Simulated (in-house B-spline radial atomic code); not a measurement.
# Hs²⁺: a fraction of an electron removed from 6d, part 2 of 2

Aim: the energy of Hs²⁺ as a fraction of an electron is removed from 6d, to see how far it bends away from a straight line.

Calculated with an in-house B-spline radial atomic code; scalar-relativistic (X2C) exchange-only LDA, spin-polarised. Aim: the energy of Hs²⁺ as a fraction of an electron is removed from 6d, to see how far it bends away from a straight line. Earlier steps stand in the parts before.

### 10 0.77 electron removed from 6d

Settings of the run:

```ini
Z = 108
electrons = 105.23
configuration = [Rn] 5f14 6d4.23 7s1
hamiltonian = x2c
method = lda,
spin_polarised = True
nucleus = fermi
rms_radius = 5.966643181944908
mass_number = 269
atomic_mass = 269.133649
speed_of_light = 137.035999084
```

Results of the run:

```text
{
  "status": "converged",
  "iterations": 10,
  "energy [hartree]": {"total": -42577.5989357, "kinetic": 58489.9461397, "nuclear": -115802.796981, "coulomb": 15364.8122418, "xc": -629.560336006},
  "orbitals [hartree, bohr; first row names the columns]": [
    ["name", "occ", "eps", "<r>"],
    ["1s up", 1.0, -6356.0125, 0.0094803],
    ["1s down", 1.0, -6356.0113, 0.0094803],
    ["2s up", 1.0, -1270.5492, 0.042894],
    ["2s down", 1.0, -1270.5439, 0.042894],
    ["2p up", 3.0, -994.89667, 0.042433],
    ["2p down", 3.0, -994.892, 0.042433],
    ["3s up", 1.0, -337.57771, 0.11388],
    ["3s down", 1.0, -337.57536, 0.11388],
    ["3p up", 3.0, -263.36178, 0.12141],
    ["3p down", 3.0, -263.35944, 0.12141],
    ["3d up", 5.0, -208.61697, 0.11315],
    ["3d down", 5.0, -208.61337, 0.11315],
    ["4s up", 1.0, -94.879301, 0.24485],
    ["4s down", 1.0, -94.874909, 0.24485],
    ["4p up", 3.0, -70.668141, 0.26987],
    ["4p down", 3.0, -70.663779, 0.26987],
    ["4d up", 5.0, -50.14953, 0.28099],
    ["4d down", 5.0, -50.144557, 0.28098],
    ["5s up", 1.0, -24.269275, 0.48803],
    ["5s down", 1.0, -24.25995, 0.48803],
    ["5p up", 3.0, -16.221631, 0.55648],
    ["5p down", 3.0, -16.212538, 0.55644],
    ["4f up", 7.0, -31.425414, 0.26835],
    ["4f down", 7.0, -31.420807, 0.26834],
    ["5d up", 5.0, -8.9665138, 0.63818],
    ["5d down", 5.0, -8.9556609, 0.6377],
    ["6s up", 1.0, -4.8396593, 1.0299],
    ["6s down", 1.0, -4.7871749, 1.0227],
    ["6p up", 3.0, -2.8035779, 1.2799],
    ["6p down", 3.0, -2.7070334, 1.2615],
    ["5f up", 7.0, -2.5736344, 0.80551],
    ["5f down", 7.0, -2.5474539, 0.79832],
    ["6d up", 4.23, -1.1660997, 1.8412],
    ["7s up", 1.0, -1.1634248, 2.3982]
  ],
  "sum_r [bohr^k]": {"-1": 1157.269, "1": 52.9071, "2": 56.70779},
  "energy_minus_base [hartree]": 0.779337467
}
```

It took 0.22 s on 1 thread, shared host.

### 11 0.9 electron removed from 6d

The settings differ from step 10 so:

```diff
@@ -1,4 +1,4 @@
 Z = 108
-electrons = 105.23
-configuration = [Rn] 5f14 6d4.23 7s1
+electrons = 105.1
+configuration = [Rn] 5f14 6d4.1 7s1
 hamiltonian = x2c
```

Results of the run:

```text
{
  "status": "converged",
  "iterations": 10,
  "energy [hartree]": {"total": -42577.4438855, "kinetic": 58489.8207974, "nuclear": -115796.093085, "coulomb": 15358.3275304, "xc": -629.49912864},
  "orbitals [hartree, bohr; first row names the columns]": [
    ["name", "occ", "eps", "<r>"],
    ["1s up", 1.0, -6356.0749, 0.0094803],
    ["1s down", 1.0, -6356.0736, 0.0094803],
    ["2s up", 1.0, -1270.6117, 0.042894],
    ["2s down", 1.0, -1270.6065, 0.042894],
    ["2p up", 3.0, -994.95924, 0.042433],
    ["2p down", 3.0, -994.95463, 0.042433],
    ["3s up", 1.0, -337.64001, 0.11388],
    ["3s down", 1.0, -337.63769, 0.11388],
    ["3p up", 3.0, -263.42406, 0.12141],
    ["3p down", 3.0, -263.42176, 0.12141],
    ["3d up", 5.0, -208.6793, 0.11315],
    ["3d down", 5.0, -208.67575, 0.11315],
    ["4s up", 1.0, -94.941459, 0.24485],
    ["4s down", 1.0, -94.937124, 0.24485],
    ["4p up", 3.0, -70.730283, 0.26987],
    ["4p down", 3.0, -70.725976, 0.26987],
    ["4d up", 5.0, -50.211666, 0.28099],
    ["4d down", 5.0, -50.206756, 0.28098],
    ["5s up", 1.0, -24.331201, 0.48803],
    ["5s down", 1.0, -24.322006, 0.48803],
    ["5p up", 3.0, -16.283518, 0.55647],
    ["5p down", 3.0, -16.274544, 0.55643],
    ["4f up", 7.0, -31.487536, 0.26835],
    ["4f down", 7.0, -31.482987, 0.26834],
    ["5d up", 5.0, -9.0283494, 0.63817],
    ["5d down", 5.0, -9.017629, 0.6377],
    ["6s up", 1.0, -4.9005224, 1.0297],
    ["6s down", 1.0, -4.8488538, 1.0225],
    ["6p up", 3.0, -2.8626721, 1.2787],
    ["6p down", 3.0, -2.7677065, 1.2607],
    ["5f up", 7.0, -2.6350597, 0.80524],
    ["5f down", 7.0, -2.60927, 0.79819],
    ["6d up", 4.1, -1.2193714, 1.8312],
    ["7s up", 1.0, -1.2100485, 2.3845]
  ],
  "sum_r [bohr^k]": {"-1": 1157.207, "1": 52.60369, "2": 55.91658},
  "energy_minus_base [hartree]": 0.934387679
}
```

Wall time 0.22 s (1 thread, shared host).

### 12 1 electron removed from 6d

The settings differ from step 11 so:

```diff
@@ -1,4 +1,4 @@
 Z = 108
-electrons = 105.1
-configuration = [Rn] 5f14 6d4.1 7s1
+electrons = 105.0
+configuration = [Rn] 5f14 6d4 7s1
 hamiltonian = x2c
```

Results of the run:

```text
{
  "status": "converged",
  "iterations": 10,
  "energy [hartree]": {"total": -42577.3198851, "kinetic": 58489.7199712, "nuclear": -115790.884317, "coulomb": 15353.296023, "xc": -629.451561815},
  "orbitals [hartree, bohr; first row names the columns]": [
    ["name", "occ", "eps", "<r>"],
    ["1s up", 1.0, -6356.1233, 0.0094803],
    ["1s down", 1.0, -6356.122, 0.0094803],
    ["2s up", 1.0, -1270.6603, 0.042894],
    ["2s down", 1.0, -1270.6552, 0.042894],
    ["2p up", 3.0, -995.00786, 0.042433],
    ["2p down", 3.0, -995.00331, 0.042433],
    ["3s up", 1.0, -337.68841, 0.11388],
    ["3s down", 1.0, -337.68611, 0.11388],
    ["3p up", 3.0, -263.47245, 0.12141],
    ["3p down", 3.0, -263.47016, 0.12141],
    ["3d up", 5.0, -208.72771, 0.11315],
    ["3d down", 5.0, -208.7242, 0.11315],
    ["4s up", 1.0, -94.989742, 0.24485],
    ["4s down", 1.0, -94.985454, 0.24485],
    ["4p up", 3.0, -70.778554, 0.26987],
    ["4p down", 3.0, -70.77429, 0.26987],
    ["4d up", 5.0, -50.259931, 0.28098],
    ["4d down", 5.0, -50.255073, 0.28098],
    ["5s up", 1.0, -24.379296, 0.48802],
    ["5s down", 1.0, -24.370206, 0.48803],
    ["5p up", 3.0, -16.331581, 0.55647],
    ["5p down", 3.0, -16.322702, 0.55643],
    ["4f up", 7.0, -31.535791, 0.26835],
    ["4f down", 7.0, -31.531289, 0.26834],
    ["5d up", 5.0, -9.0763692, 0.63816],
    ["5d down", 5.0, -9.0657558, 0.63769],
    ["6s up", 1.0, -4.9477579, 1.0294],
    ["6s down", 1.0, -4.8967398, 1.0224],
    ["6p up", 3.0, -2.9085054, 1.2778],
    ["6p down", 3.0, -2.8147908, 1.26],
    ["5f up", 7.0, -2.6827496, 0.80502],
    ["5f down", 7.0, -2.6572721, 0.79809],
    ["6d up", 4.0, -1.2606843, 1.8237],
    ["7s up", 1.0, -1.2461789, 2.3741]
  ],
  "sum_r [bohr^k]": {"-1": 1157.159, "1": 52.37277, "2": 55.3213},
  "energy_minus_base [hartree]": 1.05838805
}
```

Wall time 0.22 s (1 thread, shared host).

### 13 Energy against the fraction

The summary covers parts 1 to 2.

| fraction | energy change (eV) | less the straight line (eV) | level 6d up (eV) | sum of <r²> (bohr²) |
| --- | --- | --- | --- | --- |
| 0 | 0.0000 | 0.0000 | -23.438 | 61.861 |
| 0.09 | 2.1518 | -0.4403 | -24.380 | 61.212 |
| 0.22 | 5.4103 | -0.9258 | -25.754 | 60.298 |
| 0.31 | 7.7713 | -1.1568 | -26.714 | 59.681 |
| 0.45 | 11.6166 | -1.3435 | -28.222 | 58.746 |
| 0.5 | 13.0413 | -1.3588 | -28.765 | 58.418 |
| 0.59 | 15.6742 | -1.3179 | -29.747 | 57.838 |
| 0.67 | 18.0891 | -1.2070 | -30.625 | 57.330 |
| 0.77 | 21.2069 | -0.9693 | -31.731 | 56.708 |
| 0.9 | 25.4260 | -0.4942 | -33.181 | 55.917 |
| 1 | 28.8002 | 0.0000 | -34.305 | 55.321 |

What this shows: From fraction 0 to 1 the energy changes by 28.800 eV. It sags under the straight line by up to 1.36 eV (at 0.5); exact theory is straight between whole electron numbers, so this convex bend is an error (delocalisation) that favours fractional charges. Slater's transition state, the slope from the orbital energy at fraction 0.5 (Janak's theorem), gives 28.765 eV for the whole step. The tabulated ionisation energy is 29.3 ± 0.5 eV (semi-empirical; NIST Atomic Spectra Database), so the whole step is off by -0.50 eV, and minus the highest level at fraction 0 (23.438 eV) by -5.86 eV. Spin-orbit coupling is left out.
